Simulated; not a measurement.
# ScPt3: single points about a listed cell

Aim: see how energy, forces, stress and gap of ScPt3 answer to moves of single atoms, random distortions, further strains and shifts, swapped elements, distortions that keep the symmetry. Nothing is relaxed unless a step says so.

Program: an electronic-structure code. Level of theory: DFT PBEsol, scalar-relativistic, plane waves, PAW. These are calculated values, not measurements.

1 further run of the same task is left out (set aside as unsound or not needed).

### 1 Starting point

The structure is cubic, space group Pm-3m (No. 221). Conventional cell: a = 3.954 Å, b = 3.954 Å, c = 3.954 Å, α = 90.00°, β = 90.00°, γ = 90.00°. Sc (site symmetry m-3m) is surrounded by 12 Pt at 2.80 Å. Pt (site symmetry 4/mmm) is surrounded by 8 Pt at 2.80 Å and 4 Sc at 2.80 Å.

As a file:

```xyz
4
Lattice="3.9540 0.0000 0.0000 0.0000 3.9540 0.0000 0.0000 0.0000 3.9540" Properties=species:S:1:pos:R:3 pbc="T T T"
Sc    0.0000    0.0000    0.0000
Pt    0.0000    1.9770    1.9770
Pt    1.9770    0.0000    1.9770
Pt    1.9770    1.9770    0.0000
```

The structure comes from the Crystallography Open Database.

### 2 Random moves and strain, cell strained

Against the listed cell: strain xx, yy, zz, yz, xz, xy = +4.6, +6.9, +3.4, +2.0, -1.4, -0.2 %; atoms moved by 0.15 Å root mean square, at most 0.18 Å.

Input file input.yaml:

```yaml
crystal:
  lattice:
    - [4.13675388, -0.00956868, -0.05409072]
    - [-0.00956868, 4.22753772, 0.07908]
    - [-0.05409072, 0.07908, 4.08808014]
  atoms:
    - { symbol: Sc, position: [0.0379210926, -0.0092261002, 0.0111911988] }
    - { symbol: Pt, position: [-0.0125720789, 0.4960343955, 0.5082574608] }
    - { symbol: Pt, position: [0.4812696004, -0.0253970663, 0.4663100658] }
    - { symbol: Pt, position: [0.493383915, 0.5385887709, 0.0142387456] }
basis:
  ecutwfc: 420
kpoints:
  mp_grid: { grid: [10, 10, 10] }
hamiltonian:
  xc: pbesol
scf:
  occupations: { method: gaussian, width: 0.1 }
output:
  forces: true
  stress: true
  eigenvalues: true
  populations: true
```

Standard output (excerpt; [...] marks lines left out):

```text
Warning: RAYON_NUM_THREADS=1 ignored (pool sized by the plan → 1); use --threads N
[...]
Pseudopotentials: kind: paw
Pseudopotential: Sc, paw, valence charge 11, recommended cutoff 420 eV (normal), Sc.paw
Pseudopotential: Pt, paw, valence charge 18, recommended cutoff 420 eV (normal), Pt.paw
Functional definition: PBEsol
[...]
Crystal: 4 atoms, lattice volume = 71.455 Å³
Basis set: ecut = 420 eV, 1385 PW (Γ), exchange–correlation on 60×60×60 points (8 copies of the dense FFT grid, shifted against one another)
Bands: 39, of which v1, the nominal top of the filled ones, is band 33 counted from 1 (32 counted from 0)
Symmetry: 1 space group operations
Space group: P1 (ITA 1), of the structure as read, at distance tolerance 4.1e-5 Å
k-points: 504 of 1000 (time reversal used)
[...]
SCF iter   1: F=—  HF=-39265.922990 eV  |F-HF|=—  |Δ(HF+E_count)|=         —  Δρ=8.07e-3  dr2=6.01e-2  ethr=1.77e-3  ⟨swp⟩=4.5  Hψ=59493  notcnv=0
[...]
SCF iter   6: F=-39265.914602 eV  HF=-39265.914602 eV  |F-HF|=4.70e-8  |Δ(HF+E_count)|=   1.37e-7  Δρ=1.05e-5  dr2=9.31e-8  ethr=1.54e-10  ⟨swp⟩=7.0  Hψ=75771  notcnv=0
[...]
SCF converged after 6 iterations
Free energy (F): -39265.914602 eV
[...]
E sigma→0 (E₀):  -39265.905892 eV
Entropy (-TS):   -0.017420 eV (-4.355 meV/atom)
Fermi energy:    17.121351 eV
[...]
--- Forces (eV/Å), atoms counted from 1 ---
  atom   1  Sc    -1.06481173     0.39061832    -0.58935581
  atom   2  Pt     0.09028388    -0.18373337     0.05882954
  atom   3  Pt     0.72161946     1.05716712     1.19962913
  atom   4  Pt     0.25278618    -1.26396752    -0.66916944
[...]
--- Stress (GPa, compression-positive) ---
      -18.436035      -0.759801       3.225077
       -0.759801     -19.370138       0.527020
        3.225077       0.527020     -15.591811
  P = ⅓ Tr σ = -17.7993 GPa (-177.993 kbar)
--- Band table (eV; the first three rows and the last of 504) ---
[...]
--- Löwdin populations: 4 sites ---
  site symbol       q [e]
     0     Sc     10.6608
     1     Pt     17.9698
     2     Pt     17.9357
     3     Pt     17.9419
  spilling = 0.007565 (of n_electrons = 65.000000)
```

Run time: 53 s. Hardware: 1 thread of an x86-64 CPU, shared host; peak memory 1.1 GiB.

By site:

```tsv
atom	Löwdin electrons
Sc1	10.66
Pt2	17.97
Pt3	17.94
Pt4	17.94
```

The Löwdin counts miss 0.49 of the 65 electrons, which the atomic orbitals do not span, so they are no charges.

### 3 One atom moved

What differs from the listed cell: atom 1 (Sc) moved by 0.23 Å.

Input file input.yaml:

```yaml
crystal:
  lattice:
    - [3.954, 0.0, 0.0]
    - [0.0, 3.954, 0.0]
    - [0.0, 0.0, 3.954]
  atoms:
    - { symbol: Sc, position: [0.0, 0.0, 0.0569044006] }
    - { symbol: Pt, position: [0.0, 0.5, 0.5] }
    - { symbol: Pt, position: [0.5, 0.0, 0.5] }
    - { symbol: Pt, position: [0.5, 0.5, 0.0] }
basis:
  ecutwfc: 420
kpoints:
  mp_grid: { grid: [10, 10, 10] }
hamiltonian:
  xc: pbesol
scf:
  occupations: { method: gaussian, width: 0.1 }
output:
  forces: true
  stress: true
  eigenvalues: true
  populations: true
```

Standard output (excerpt; [...] marks lines left out):

```text
Warning: RAYON_NUM_THREADS=1 ignored (pool sized by the plan → 1); use --threads N
[...]
[... 4 set-up lines as earlier in the session ...]
[...]
Crystal: 4 atoms, lattice volume = 61.817 Å³
Basis set: ecut = 420 eV, 1213 PW (Γ), exchange–correlation on 54×54×54 points (8 copies of the dense FFT grid, shifted against one another)
Bands: 39, of which v1, the nominal top of the filled ones, is band 33 counted from 1 (32 counted from 0)
Symmetry: 8 space group operations
Space group: P4mm (ITA 99), of the structure as read, at distance tolerance 4.0e-5 Å
k-points: 126 of 1000 (time reversal used)
[...]
SCF converged after 6 iterations
Free energy (F): -39266.896953 eV
[...]
E sigma→0 (E₀):  -39266.890690 eV
Entropy (-TS):   -0.012525 eV (-3.131 meV/atom)
Fermi energy:    20.673540 eV
[...]
--- Forces (eV/Å), atoms counted from 1 ---
  atom   1  Sc    -0.00000000     0.00000000    -1.90584658
  atom   2  Pt     0.00000000     0.00000000     0.90141218
  atom   3  Pt     0.00000000     0.00000000     0.90141218
  atom   4  Pt     0.00000000     0.00000000     0.10291119
[...]
--- Stress (GPa, compression-positive) ---
        1.587690       0.000000       0.000000
        0.000000       1.587690       0.000000
        0.000000       0.000000       2.031159
  P = ⅓ Tr σ = 1.7355 GPa (17.355 kbar)
--- Band table (eV; the first three rows and the last of 126) ---
[...]
--- Löwdin populations: 4 sites ---
  site symbol       q [e]
     0     Sc     10.8590
     1     Pt     17.8693
     2     Pt     17.8693
     3     Pt     17.8832
  spilling = 0.007988 (of n_electrons = 65.000000)
```

Wall time 12 s (1 thread of an x86-64 CPU, shared host); peak memory 0.52 GiB.

By site:

```tsv
atom	Löwdin electrons
Sc1	10.86
Pt2	17.87
Pt3	17.87
Pt4	17.88
```

The Löwdin counts miss 0.52 of the 65 electrons, which the atomic orbitals do not span, so they are no charges.

### 4 One element swapped, cell strained: Pt → W, first probe

The change: W takes all sites of Pt, and lengths are scaled by 1.081 as a first guess of the size; strain xx, yy, zz, yz, xz, xy = +0.4, +0.4, +0.4, +0.0, +0.0, +0.0 %.

Input file input.yaml:

```yaml
crystal:
  lattice:
    - [4.2909910195, 0.0, 0.0]
    - [0.0, 4.2909910195, 0.0]
    - [0.0, 0.0, 4.2909910195]
  atoms:
    - { symbol: Sc, position: [0.0, 0.0, 0.0] }
    - { symbol: W, position: [0.0, 0.5, 0.5] }
    - { symbol: W, position: [0.5, 0.0, 0.5] }
    - { symbol: W, position: [0.5, 0.5, 0.0] }
basis:
  ecutwfc: 420
kpoints:
  mp_grid: { grid: [4, 4, 4] }
hamiltonian:
  xc: pbesol
scf:
  occupations: { method: gaussian, width: 0.1 }
output:
  forces: true
  stress: true
  eigenvalues: true
```

Standard output (excerpt; [...] marks lines left out):

```text
Warning: RAYON_NUM_THREADS=1 ignored (pool sized by the plan → 1); use --threads N
[...]
[... 2 set-up lines as earlier in the session ...]
Pseudopotential: W, paw, valence charge 14, recommended cutoff 420 eV (normal), W.paw
[... 1 set-up line as earlier in the session ...]
[...]
Crystal: 4 atoms, lattice volume = 79.008 Å³
Basis set: ecut = 420 eV, 1551 PW (Γ), exchange–correlation on 60×60×60 points (8 copies of the dense FFT grid, shifted against one another)
Bands: 32, of which v1, the nominal top of the filled ones, is band 27 counted from 1 (26 counted from 0)
Symmetry: 48 space group operations
Space group: Pm-3m (ITA 221), of the structure as read, at distance tolerance 4.3e-5 Å
k-points: 10 of 64
[...]
SCF iter   1: F=—  HF=-32877.714828 eV  |F-HF|=—  |Δ(HF+E_count)|=         —  Δρ=1.05e-2  dr2=1.53e-1  ethr=1.77e-3  ⟨swp⟩=4.0  Hψ=1213  notcnv=0
[...]
SCF iter   6: F=-32877.686492 eV  HF=-32877.686492 eV  |F-HF|=5.01e-9  |Δ(HF+E_count)|=   2.34e-7  Δρ=8.01e-6  dr2=3.65e-8  ethr=1.89e-10  ⟨swp⟩=7.1  Hψ=1252  notcnv=0
[...]
SCF converged after 6 iterations
Free energy (F): -32877.686492 eV
[...]
E sigma→0 (E₀):  -32877.676817 eV
Entropy (-TS):   -0.019349 eV (-4.837 meV/atom)
Fermi energy:    15.753214 eV
[...]
--- Forces (eV/Å), atoms counted from 1 ---
  atom   1  Sc     0.00000000     0.00000000     0.00000000
  atom   2  W      0.00000000    -0.00000000     0.00000000
  atom   3  W      0.00000000    -0.00000000     0.00000000
  atom   4  W      0.00000000     0.00000000     0.00000000
[...]
--- Stress (GPa, compression-positive) ---
      -25.615314       0.000000       0.000000
        0.000000     -25.615314       0.000000
        0.000000       0.000000     -25.615314
  P = ⅓ Tr σ = -25.6153 GPa (-256.153 kbar)
--- Band table (eV; the first three rows and the last of 10) ---
[...]
```

It took 0.87 s on 1 thread of an x86-64 CPU, shared host; peak memory 0.39 GiB.

### 5 One element swapped, cell strained: Pt → W

Edit input.yaml of step 4 so:

```diff
@@ -13,3 +13,3 @@
 kpoints:
-  mp_grid: { grid: [4, 4, 4] }
+  mp_grid: { grid: [10, 10, 10] }
 hamiltonian:
```

Standard output (excerpt; [...] marks lines left out):

```text
Warning: RAYON_NUM_THREADS=1 ignored (pool sized by the plan → 1); use --threads N
[...]
[... 4 set-up lines as earlier in the session ...]
[...]
Crystal: 4 atoms, lattice volume = 79.008 Å³
Basis set: ecut = 420 eV, 1551 PW (Γ), exchange–correlation on 60×60×60 points (8 copies of the dense FFT grid, shifted against one another)
Bands: 32, of which v1, the nominal top of the filled ones, is band 27 counted from 1 (26 counted from 0)
[... 2 set-up lines as earlier in the session ...]
k-points: 56 of 1000
[...]
SCF iter   1: F=—  HF=-32877.687171 eV  |F-HF|=—  |Δ(HF+E_count)|=         —  Δρ=8.39e-3  dr2=1.03e-1  ethr=1.77e-3  ⟨swp⟩=4.0  Hψ=6869  notcnv=0
[...]
SCF iter   6: F=-32877.667450 eV  HF=-32877.667450 eV  |F-HF|=5.70e-9  |Δ(HF+E_count)|=   1.80e-7  Δρ=5.95e-6  dr2=2.15e-8  ethr=1.89e-10  ⟨swp⟩=7.0  Hψ=7141  notcnv=0
[...]
SCF converged after 6 iterations
Free energy (F): -32877.667450 eV
[...]
E sigma→0 (E₀):  -32877.654771 eV
Entropy (-TS):   -0.025359 eV (-6.340 meV/atom)
Fermi energy:    15.743987 eV
[...]
--- Forces (eV/Å), atoms counted from 1 ---
  atom   1  Sc    -0.00000000     0.00000000     0.00000000
  atom   2  W      0.00000000     0.00000000     0.00000000
  atom   3  W      0.00000000    -0.00000000     0.00000000
  atom   4  W      0.00000000    -0.00000000    -0.00000000
[...]
--- Stress (GPa, compression-positive) ---
      -25.222061       0.000000       0.000000
        0.000000     -25.222061       0.000000
        0.000000       0.000000     -25.222061
  P = ⅓ Tr σ = -25.2221 GPa (-252.221 kbar)
--- Band table (eV; the first three rows and the last of 56) ---
[...]
```

It took 3.1 s on 1 thread of an x86-64 CPU, shared host; peak memory 0.47 GiB.

### 6 A distortion that keeps the symmetry

What differs from the listed cell: strain xx, yy, zz, yz, xz, xy = +1.3, +1.3, +1.3, +0.0, +0.0, +0.0 %.

Input file input.yaml:

```yaml
crystal:
  lattice:
    - [4.00484844, 0.0, 0.0]
    - [0.0, 4.00484844, 0.0]
    - [0.0, 0.0, 4.00484844]
  atoms:
    - { symbol: Sc, position: [0.0, 0.0, 0.0] }
    - { symbol: Pt, position: [0.0, 0.5, 0.5] }
    - { symbol: Pt, position: [0.5, 0.0, 0.5] }
    - { symbol: Pt, position: [0.5, 0.5, 0.0] }
basis:
  ecutwfc: 420
kpoints:
  mp_grid: { grid: [10, 10, 10] }
hamiltonian:
  xc: pbesol
scf:
  occupations: { method: gaussian, width: 0.1 }
output:
  forces: true
  stress: true
  eigenvalues: true
```

Standard output (excerpt; [...] marks lines left out):

```text
Warning: RAYON_NUM_THREADS=1 ignored (pool sized by the plan → 1); use --threads N
[...]
[... 4 set-up lines as earlier in the session ...]
[...]
Crystal: 4 atoms, lattice volume = 64.233 Å³
Basis set: ecut = 420 eV, 1237 PW (Γ), exchange–correlation on 54×54×54 points (8 copies of the dense FFT grid, shifted against one another)
Bands: 39, of which v1, the nominal top of the filled ones, is band 33 counted from 1 (32 counted from 0)
[... 1 set-up line as earlier in the session ...]
Space group: Pm-3m (ITA 221), of the structure as read, at distance tolerance 4.0e-5 Å
k-points: 56 of 1000
[...]
SCF iter   1: F=—  HF=-39267.049422 eV  |F-HF|=—  |Δ(HF+E_count)|=         —  Δρ=8.71e-3  dr2=7.03e-2  ethr=1.77e-3  ⟨swp⟩=5.0  Hψ=6784  notcnv=0
[...]
SCF iter   6: F=-39267.037388 eV  HF=-39267.037388 eV  |F-HF|=4.28e-8  |Δ(HF+E_count)|=   2.99e-7  Δρ=9.87e-6  dr2=7.61e-8  ethr=1.54e-10  ⟨swp⟩=7.1  Hψ=8275  notcnv=0
[...]
SCF converged after 6 iterations
Free energy (F): -39267.037388 eV
[...]
E sigma→0 (E₀):  -39267.030855 eV
Entropy (-TS):   -0.013065 eV (-3.266 meV/atom)
Fermi energy:    19.680472 eV
[...]
--- Forces (eV/Å), atoms counted from 1 ---
  atom   1  Sc     0.00000000     0.00000000     0.00000000
  atom   2  Pt     0.00000000    -0.00000000    -0.00000000
  atom   3  Pt     0.00000000    -0.00000000    -0.00000000
  atom   4  Pt     0.00000000     0.00000000     0.00000000
[...]
--- Stress (GPa, compression-positive) ---
       -8.320609       0.000000       0.000000
        0.000000      -8.320609       0.000000
        0.000000       0.000000      -8.320609
  P = ⅓ Tr σ = -8.3206 GPa (-83.206 kbar)
--- Band table (eV; the first three rows and the last of 56) ---
[...]
```

It took 2.9 s on 1 thread of an x86-64 CPU, shared host; peak memory 0.45 GiB.

### 7 A change within the space group

The change: strain xx, yy, zz, yz, xz, xy = +2.8, +2.8, +2.8, +0.0, +0.0, +0.0 %.

Edit input.yaml of step 6 so:

```diff
@@ -2,5 +2,5 @@
   lattice:
-    - [4.00484844, 0.0, 0.0]
-    - [0.0, 4.00484844, 0.0]
-    - [0.0, 0.0, 4.00484844]
+    - [4.06487016, 0.0, 0.0]
+    - [0.0, 4.06487016, 0.0]
+    - [0.0, 0.0, 4.06487016]
   atoms:
@@ -22 +22,2 @@
   eigenvalues: true
+  populations: true
```

Standard output (excerpt; [...] marks lines left out):

```text
Warning: RAYON_NUM_THREADS=1 ignored (pool sized by the plan → 1); use --threads N
[...]
[... 4 set-up lines as earlier in the session ...]
[...]
Crystal: 4 atoms, lattice volume = 67.165 Å³
Basis set: ecut = 420 eV, 1357 PW (Γ), exchange–correlation on 60×60×60 points (8 copies of the dense FFT grid, shifted against one another)
Bands: 39, of which v1, the nominal top of the filled ones, is band 33 counted from 1 (32 counted from 0)
[... 1 set-up line as earlier in the session ...]
Space group: Pm-3m (ITA 221), of the structure as read, at distance tolerance 4.1e-5 Å
k-points: 56 of 1000
[...]
SCF iter   1: F=—  HF=-39266.827830 eV  |F-HF|=—  |Δ(HF+E_count)|=         —  Δρ=8.97e-3  dr2=7.95e-2  ethr=1.77e-3  ⟨swp⟩=4.7  Hψ=6696  notcnv=0
[...]
SCF converged after 7 iterations
Free energy (F): -39266.814957 eV
[...]
E sigma→0 (E₀):  -39266.807381 eV
Entropy (-TS):   -0.015152 eV (-3.788 meV/atom)
Fermi energy:    18.564453 eV
[...]
--- Forces (eV/Å), atoms counted from 1 ---
  atom   1  Sc     0.00000000     0.00000000     0.00000000
  atom   2  Pt     0.00000000     0.00000000     0.00000000
  atom   3  Pt    -0.00000000    -0.00000000     0.00000000
  atom   4  Pt     0.00000000     0.00000000     0.00000000
[...]
--- Stress (GPa, compression-positive) ---
      -15.628389       0.000000       0.000000
        0.000000     -15.628389       0.000000
        0.000000       0.000000     -15.628389
  P = ⅓ Tr σ = -15.6284 GPa (-156.284 kbar)
--- Band table (eV; the first three rows and the last of 56) ---
[...]
--- Löwdin populations: 4 sites ---
  site symbol       q [e]
     0     Sc     10.7404
     1     Pt     17.9135
     2     Pt     17.9135
     3     Pt     17.9135
  spilling = 0.007986 (of n_electrons = 65.000000)
```

Wall time 3.9 s (1 thread of an x86-64 CPU, shared host); peak memory 0.46 GiB.

Site by site:

```tsv
atom	Löwdin electrons
Sc1	10.74
Pt2	17.91
Pt3	17.91
Pt4	17.91
```

The Löwdin counts miss 0.52 of the 65 electrons, which the atomic orbitals do not span, so they are no charges.

### 8 A change within a subgroup

Against the listed cell: strain xx, yy, zz, yz, xz, xy = +6.4, +0.4, +0.4, +0.0, +0.0, +0.0 %; atoms moved by 0.06 Å root mean square, at most 0.08 Å.

Input file input.yaml:

```yaml
crystal:
  lattice:
    - [4.20796542, 0.0, 0.0]
    - [0.0, 3.97072542, 0.0]
    - [0.0, 0.0, 3.97072542]
  atoms:
    - { symbol: Sc, position: [0.0, 0.0, 0.0] }
    - { symbol: Pt, position: [0.0, 0.5, 0.5] }
    - { symbol: Pt, position: [0.4785400066, 0.0, 0.5] }
    - { symbol: Pt, position: [0.5214599934, 0.5, 0.0] }
basis:
  ecutwfc: 420
kpoints:
  mp_grid: { grid: [10, 10, 10] }
hamiltonian:
  xc: pbesol
scf:
  occupations: { method: gaussian, width: 0.1 }
output:
  forces: true
  stress: true
  eigenvalues: true
```

Standard output (excerpt; [...] marks lines left out):

```text
Warning: RAYON_NUM_THREADS=1 ignored (pool sized by the plan → 1); use --threads N
[...]
[... 4 set-up lines as earlier in the session ...]
[...]
Crystal: 4 atoms, lattice volume = 66.346 Å³
Basis set: ecut = 420 eV, 1303 PW (Γ), exchange–correlation on 60×54×54 points (8 copies of the dense FFT grid, shifted against one another)
Bands: 39, of which v1, the nominal top of the filled ones, is band 33 counted from 1 (32 counted from 0)
[... 1 set-up line as earlier in the session ...]
Space group: P-4m2 (ITA 115), of the structure as read, at distance tolerance 4.0e-5 Å
k-points: 126 of 1000 (time reversal used)
[...]
SCF iter   1: F=—  HF=-39266.783370 eV  |F-HF|=—  |Δ(HF+E_count)|=         —  Δρ=8.89e-3  dr2=7.38e-2  ethr=1.77e-3  ⟨swp⟩=4.7  Hψ=15077  notcnv=0
[...]
SCF iter   7: F=-39266.771778 eV  HF=-39266.771778 eV  |F-HF|=2.08e-9  |Δ(HF+E_count)|=   2.67e-8  Δρ=2.46e-6  dr2=4.57e-9  ethr=1.54e-10  ⟨swp⟩=4.1  Hψ=14470  notcnv=0
[...]
SCF converged after 7 iterations
Free energy (F): -39266.771778 eV
[...]
E sigma→0 (E₀):  -39266.763633 eV
Entropy (-TS):   -0.016291 eV (-4.073 meV/atom)
Fermi energy:    18.860947 eV
[...]
--- Forces (eV/Å), atoms counted from 1 ---
  atom   1  Sc     0.00000000     0.00000000     0.00000000
  atom   2  Pt     0.00000000     0.00000000     0.00000000
  atom   3  Pt     0.59490393    -0.00000000     0.00000000
  atom   4  Pt    -0.59490393    -0.00000000     0.00000000
[...]
--- Stress (GPa, compression-positive) ---
      -17.826746      -0.000000       0.000000
       -0.000000     -10.150677       0.000000
        0.000000       0.000000     -10.150677
  P = ⅓ Tr σ = -12.7094 GPa (-127.094 kbar)
--- Band table (eV; the first three rows and the last of 126) ---
[...]
```

Run time: 12 s. Hardware: 1 thread of an x86-64 CPU, shared host; peak memory 0.54 GiB.

Sizes of the forces (eV/Å): Sc1 0.00, Pt2 0.00, Pt3 0.59, Pt4 0.59.

### 9 Summary of results

```
step                                        case  energy (meV/atom)  pressure (GPa)  largest force (eV/Å)  gap on the mesh (eV)
   2      random moves and strain, cell strained               +0.0           -17.8                  1.75                  0.00
   3                              one atom moved             -246.2             1.7                  1.91                  0.00
   5  one element swapped, cell strained: Pt → W                n/a           -25.2                  0.00                  0.00
   6        a distortion that keeps the symmetry             -281.2            -8.3                  0.00                  0.00
   7             a change within the space group             -225.4           -15.6                  0.00                  0.00
   8                  a change within a subgroup             -214.4           -12.7                  0.59                  0.00
```

Energies are counted from step 2, with the smearing taken to zero. Other atoms or functionals have another zero of energy (n/a). A gap of 0.00 means none on the mesh at this level.

In words: Among the distorted cells of the listed formula and level the largest force, 1.91 eV/Å, acts on Sc1 in step 3. The distorted cells of the listed formula and level show no gap on the mesh. The runs treat Pt, W without spin-orbit coupling.
